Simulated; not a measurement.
# LiMg2: straining the crystal, equal strain of all cell vectors, part 2 of 2

Aim: apply equal strain of all cell vectors to LiMg2 from -2 to +1 %, where the shape is held and the atoms relax, and follow energy, stress and any gap.

DFT r2SCAN, scalar-relativistic, plane waves, PAW. Earlier steps stand in the parts before.

## Step 5: Strain -1.0 %

Input file input.yaml:

```yaml
crystal:
  lattice:
    - [3.4160217912, 0.0, 0.0]
    - [0.0, 3.4160217912, 0.0]
    - [0.0, 0.0, 10.3537764776]
  atoms:
    - { symbol: Li, position: [0.5, 0.5, 0.0] }
    - { symbol: Li, position: [0.0, 0.0, 0.5] }
    - { symbol: Mg, position: [0.5, 0.5, 0.3410358912] }
    - { symbol: Mg, position: [0.0, 0.0, 0.1589641088] }
    - { symbol: Mg, position: [0.0, 0.0, 0.8410358912] }
    - { symbol: Mg, position: [0.5, 0.5, 0.6589641088] }
basis:
  ecutwfc: 500
kpoints:
  mp_grid: { grid: [10, 10, 4] }
hamiltonian:
  xc: r2scan
scf:
  occupations: { method: gaussian, width: 0.1 }
output:
  forces: true
  stress: true
  eigenvalues: true
relax:
  adjacent_minimum: "off"
  f_tol: 0.008
  max_steps: 40
```

The run is started by

```bash
$ dft run input.yaml --threads 1 --pin off --max-ram 1331MiB --backend cpu --events-out ev --progress --plain --runs-dir out
```

What it wrote (excerpt; [...] marks lines left out):

```text
Warning: output.stress: scf.convergence.dr2_threshold = 6.4e-8 eV (the default of a walk held to its f_tol) is looser than the 6e-10 eV advised for a printed stress (1e-10 eV for each atom of the cell: 6). What an SCF threshold leaves in a stress goes as its square root, and in the free [...]
Warning: RAYON_NUM_THREADS=1 ignored (pool sized by the plan → 1); use --threads N
[...]
Pseudopotentials: kind: paw
Pseudopotential: Li, paw, valence charge 3, recommended cutoff 500 eV (meta_gga), Li.paw
Pseudopotential: Mg, paw, valence charge 10, recommended cutoff 500 eV (meta_gga), Mg.paw
Functional definition: r2SCAN
[...]
Crystal: 6 atoms, lattice volume = 120.820 Å³
Basis set: ecut = 500 eV, 3077 PW (Γ), exchange–correlation on 100×100×320 points (64 copies of the dense FFT grid, shifted against one another)
Bands: 29, of which v1, the nominal top of the filled ones, is band 23 counted from 1 (22 counted from 0)
Symmetry: 32 space group operations
Space group: I4/mmm (ITA 139), of the structure as read, at distance tolerance 4.9e-5 Å
[...]
  atom   2  Li     0.00000000     0.00000000     0.00000000
  atom   3  Mg    -0.00000000     0.00000000     0.00023113
  atom   4  Mg    -0.00000000     0.00000000    -0.00023113
  atom   5  Mg     0.00000000     0.00000000     0.00023113
  atom   6  Mg    -0.00000000     0.00000000    -0.00023113
[...]
--- Stress (GPa, compression-positive) ---
        0.916235       0.000000       0.000000
        0.000000       0.916235       0.000000
        0.000000       0.000000       1.204857
  P = ⅓ Tr σ = 1.0124 GPa (10.124 kbar)
--- Band table (eV; the first three rows and the last of 63) ---
[...]
--- Relaxed structure (3 steps of the walk, 3 accepted, 0 SCFs on fresh bases) ---
  F+E_penalty+E_count = -8116.21116336 eV   max|allowed force component| = 2.251e-4 eV/Å
  atoms:
    - { symbol: Li, position: [0.5, 0.5, 2.7924166602878585e-20] }
    - { symbol: Li, position: [-4.478045151265575e-36, 6.6987150828357984e-37, 0.5] }
    - { symbol: Mg, position: [0.5, 0.5, 0.34181036314826074] }
    - { symbol: Mg, position: [1.6884432537558722e-36, -4.3128713547025e-37, 0.1581896368517393] }
    - { symbol: Mg, position: [2.7896018975097018e-36, 6.423425421897342e-38, 0.8418103631482607] }
    - { symbol: Mg, position: [0.5, 0.5, 0.6581896368517393] }
```

It took 81 s on 1 thread of an x86-64 CPU, shared host; peak memory 0.8 GiB.

The steps of the relaxation:

```csv
step,E - E(step 1) (eV/cell),largest force component (eV/Å)
1,0.0000,0.0400
2,-0.0005,0.0214
3,-0.0006,0.0002
```

Step 1 is the start.

The cell is held at each strain. Atoms start from the nearest strain of the same sign that is done.

## Step 6: At +1.0 %

Edit input.yaml of step 5 so:

```diff
@@ -2,5 +2,5 @@
   lattice:
-    - [3.4160217912, 0.0, 0.0]
-    - [0.0, 3.4160217912, 0.0]
-    - [0.0, 0.0, 10.3537764776]
+    - [3.4850323325, 0.0, 0.0]
+    - [0.0, 3.4850323325, 0.0]
+    - [0.0, 0.0, 10.5629436792]
   atoms:
```

The run is started by

```bash
$ dft run input.yaml --threads 1 --pin off --max-ram 1331MiB --backend cpu --events-out ev --progress --plain --runs-dir out
```

What it wrote (excerpt; [...] marks lines left out):

```text
Warning: output.stress: scf.convergence.dr2_threshold = 6.4e-8 eV (the default of a walk held to its f_tol) is looser than the 6e-10 eV advised for a printed stress (1e-10 eV for each atom of the cell: 6). What an SCF threshold leaves in a stress goes as its square root, and in the free [...]
Warning: RAYON_NUM_THREADS=1 ignored (pool sized by the plan → 1); use --threads N
[...]
[... 4 set-up lines as earlier in the session ...]
[...]
Crystal: 6 atoms, lattice volume = 128.292 Å³
Basis set: ecut = 500 eV, 3231 PW (Γ), exchange–correlation on 108×108×320 points (64 copies of the dense FFT grid, shifted against one another)
Bands: 29, of which v1, the nominal top of the filled ones, is band 23 counted from 1 (22 counted from 0)
[... 2 set-up lines as earlier in the session ...]
[...]
  atom   1  Li     0.00000000     0.00000000     0.00000000
  atom   2  Li     0.00000000    -0.00000000     0.00000000
  atom   3  Mg    -0.00000000     0.00000000     0.00208109
  atom   4  Mg    -0.00000000     0.00000000    -0.00208109
  atom   5  Mg    -0.00000000     0.00000000     0.00208109
  atom   6  Mg    -0.00000000     0.00000000    -0.00208109
[...]
--- Stress (GPa, compression-positive) ---
       -0.936708      -0.000000       0.000000
        0.000000      -0.936708       0.000000
        0.000000       0.000000      -0.723031
  P = ⅓ Tr σ = -0.8655 GPa (-8.655 kbar)
--- Band table (eV; the first three rows and the last of 63) ---
[...]
--- Relaxed structure (2 steps of the walk, 2 accepted, 0 SCFs on fresh bases) ---
  F+E_penalty+E_count = -8116.21242462 eV   max|allowed force component| = 2.076e-3 eV/Å
  atoms:
    - { symbol: Li, position: [0.5, 0.5, 0.0] }
    - { symbol: Li, position: [1.619030283113444e-36, 1.4391380294341723e-37, 0.5] }
    - { symbol: Mg, position: [0.5, 0.5, 0.34078106216552595] }
    - { symbol: Mg, position: [-8.634828176605034e-37, 1.4391380294341723e-37, 0.15921893783447408] }
    - { symbol: Mg, position: [-6.476121132453776e-37, -7.195690147170863e-38, 0.8407810621655258] }
    - { symbol: Mg, position: [0.5, 0.5, 0.6592189378344742] }
```

Wall time 62 s (1 thread of an x86-64 CPU, shared host); peak memory 0.86 GiB.

Relaxation path:

| step | energy from step 1 (eV/cell) | largest force component (eV/Å) |
| --- | --- | --- |
| 1 | 0.0000 | 0.0090 |
| 2 | 0.0000 | 0.0021 |

Step 1 is the start.

## Step 7: The cell strained by -2.0 %

Input file input.yaml:

```yaml
crystal:
  lattice:
    - [3.3815165206, 0.0, 0.0]
    - [0.0, 3.3815165206, 0.0]
    - [0.0, 0.0, 10.2491928768]
  atoms:
    - { symbol: Li, position: [0.5, 0.5, 0.0] }
    - { symbol: Li, position: [0.0, 0.0, 0.5] }
    - { symbol: Mg, position: [0.5, 0.5, 0.3418103631] }
    - { symbol: Mg, position: [0.0, 0.0, 0.1581896369] }
    - { symbol: Mg, position: [0.0, 0.0, 0.8418103631] }
    - { symbol: Mg, position: [0.5, 0.5, 0.6581896369] }
basis:
  ecutwfc: 500
kpoints:
  mp_grid: { grid: [10, 10, 4] }
hamiltonian:
  xc: r2scan
scf:
  occupations: { method: gaussian, width: 0.1 }
output:
  forces: true
  stress: true
  eigenvalues: true
relax:
  adjacent_minimum: "off"
  f_tol: 0.008
  max_steps: 40
```

The run is started by

```bash
$ dft run input.yaml --threads 1 --pin off --max-ram 1331MiB --backend cpu --events-out ev --progress --plain --runs-dir out
```

What it wrote (excerpt; [...] marks lines left out):

```text
Warning: output.stress: scf.convergence.dr2_threshold = 6.4e-8 eV (the default of a walk held to its f_tol) is looser than the 6e-10 eV advised for a printed stress (1e-10 eV for each atom of the cell: 6). What an SCF threshold leaves in a stress goes as its square root, and in the free [...]
Warning: RAYON_NUM_THREADS=1 ignored (pool sized by the plan → 1); use --threads N
[...]
[... 4 set-up lines as earlier in the session ...]
[...]
Crystal: 6 atoms, lattice volume = 117.196 Å³
Basis set: ecut = 500 eV, 2997 PW (Γ), exchange–correlation on 100×100×300 points (64 copies of the dense FFT grid, shifted against one another)
Bands: 29, of which v1, the nominal top of the filled ones, is band 23 counted from 1 (22 counted from 0)
[... 2 set-up lines as earlier in the session ...]
[...]
  atom   3  Mg     0.00000000     0.00000000     0.00014873
  atom   4  Mg     0.00000000     0.00000000    -0.00014873
  atom   5  Mg     0.00000000     0.00000000     0.00014873
  atom   6  Mg     0.00000000     0.00000000    -0.00014873
[...]
--- Stress (GPa, compression-positive) ---
        2.026192      -0.000000       0.000000
       -0.000000       2.026192       0.000000
        0.000000       0.000000       2.370365
  P = ⅓ Tr σ = 2.1409 GPa (21.409 kbar)
--- Band table (eV; the first three rows and the last of 63) ---
[...]
--- Relaxed structure (3 steps of the walk, 3 accepted, 0 SCFs on fresh bases) ---
  F+E_penalty+E_count = -8116.17579732 eV   max|allowed force component| = 1.428e-4 eV/Å
  atoms:
    - { symbol: Li, position: [0.5000000000000001, 0.5000000000000001, -3.526138384807831e-20] }
    - { symbol: Li, position: [-1.6945483169757363e-35, 7.7867646950745e-37, 0.5] }
    - { symbol: Mg, position: [0.5000000000000001, 0.5000000000000001, 0.3422517448925213] }
    - { symbol: Mg, position: [9.307037802208093e-36, -5.561974782196072e-37, 0.15774825510747875] }
    - { symbol: Mg, position: [1.0641911749935151e-35, -1.001155460795293e-36, 0.8422517448925212] }
    - { symbol: Mg, position: [0.5000000000000001, 0.5000000000000001, 0.6577482551074787] }
```

It took 77 s on 1 thread of an x86-64 CPU, shared host; peak memory 0.78 GiB.

Step by step:

```csv
step,energy from step 1 (eV/cell),largest force component (eV/Å)
1,0.0000,0.0249
2,-0.0001,0.0186
3,-0.0002,0.0001
```

Step 1 is the start.

## Step 8: Energy and stress against strain (a metal throughout)

```
strain (%)  ΔE (meV/atom)  a (Å)  b (Å)   c (Å)    σxx    σyy    σzz
      -2.0            7.8  3.382  3.382  10.249   2.03   2.03   2.37
      -1.0            1.9  3.416  3.416  10.354   0.92   0.92   1.20
      +0.0            0.0  3.451  3.451  10.458  -0.06  -0.06   0.19
      +1.0            1.7  3.485  3.485  10.563  -0.94  -0.94  -0.72
```

ΔE is over the unstrained cell. Stress in GPa, positive in compression, on the Cartesian axes of the input. 

## Step 9: Summary of results

The summary covers parts 1 to 2. Changes of volume or cell count from the first structure of part 1.

| quantity | value |
| --- | --- |
| relaxed cell (conventional) | a = 3.451 Å, b = 3.451 Å, c = 10.458 Å, α = 90.00°, β = 90.00°, γ = 90.00° |
| space group (0.01 Å) | I4/mmm (No. 139) |
| volume | 20.75 Å³/atom |
| formation energy (elements from runs with the same settings, not shown) | -0.06 eV/atom |
| largest energy cost | 7.8 meV/atom at -2.0 % |
| (1/V) d²E/dε², innermost pair | 278 GPa |

**Reading.** The relaxed volume is 1.0 % larger than at the start. The shape changed too: the edges of the input's cell moved by +1.3, +1.3, -0.4 %. The pair at ±1.0 % gives a curvature of 278 GPa, a rough value of nine times the bulk modulus at fixed shape; so few points cannot test it. On this cell's mesh the unstrained reference holds a stress of up to 0.19 GPa.
